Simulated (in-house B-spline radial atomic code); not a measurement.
# V⁴⁺: levels and lines of the valence electron

Question: which levels, fine-structure intervals and matrix elements has V⁴⁺, treated as one electron over a closed core?

Program: an in-house B-spline radial atomic code, version 1. Level of theory: frozen-core Dirac-Hartree-Fock, second-order and screened correlation potential (Brueckner orbitals), static RPA core polarisation, Breit and QED for the lowest s, p, d states, no-pair Dirac-Coulomb. These are calculated values, not measurements, unless marked.

## 1. The system

* element: vanadium (Z = 23)
* charge: +4
* core: [Ne] 3s2 3p6
* nucleus: mass number 51, rms radius 3.600 fm

## 2. The run, and its states

The run's settings:

```ini
basis_form = 2
Z = 23
core_configuration = [Ne] 3s2 3p6
rms_radius = 3.6002
mass_number = 51
speed_of_light = 137.035999084
box_radius = 42.24
lmax = 6
intervals = 68
virtual_cutoff = 1058.0
```

The run is started by

```console
$ python run_mb.py task.json out
```

task.json holds these settings.

Further steps of the session: Matrix elements and lines.

Before running it: what results should come out? Wanted: lowest one-electron state over this core; next one-electron state; strongest of the lines computed from the lowest state; polarisability of the lowest state; core polarisability.

The runs gave:

```
                                                                                   quantity                                                          value
                                                   lowest one-electron state over this core                                                          3d3/2
                                                                         its removal energy                                      65.502 eV (DHF 63.237 eV)
                                                                    next one-electron state                                            3d5/2 at 0.07791 eV
strongest of the lines computed from the lowest state (states outside the list are missing)                                    4p1/2, 47.99 nm, f = 0.0763
                                                         polarisability of the lowest state                                                    1.283 bohr³
                                                                        core polarisability                                                    1.078 bohr³
                                                                 measured ionisation energy  65.282 eV (NIST Atomic Spectra Database, ionization energies)
```

What this shows: Correlation with the core adds 3.6 % to the binding of 3d3/2, and the screened shift differs from the second-order Brueckner one by -9.1 %. The quantum defects of the lowest states are s 1.31, p 1.07, d 0.72: they fall with l, as the electron reaches less into the core. Core polarisation and Brueckner orbitals change the element of the strongest line by -8.1 %. The measured ionisation energy, 65.282 eV, is missed by +0.34 % at the final rung.

**Sources of the measured values.**

NIST Atomic Spectra Database, ionization energies reports: ionisation energy of V⁴⁺ 65.2816 eV.

Cost: the run behind this took 1.7 min of wall time on one thread (processor not recorded).
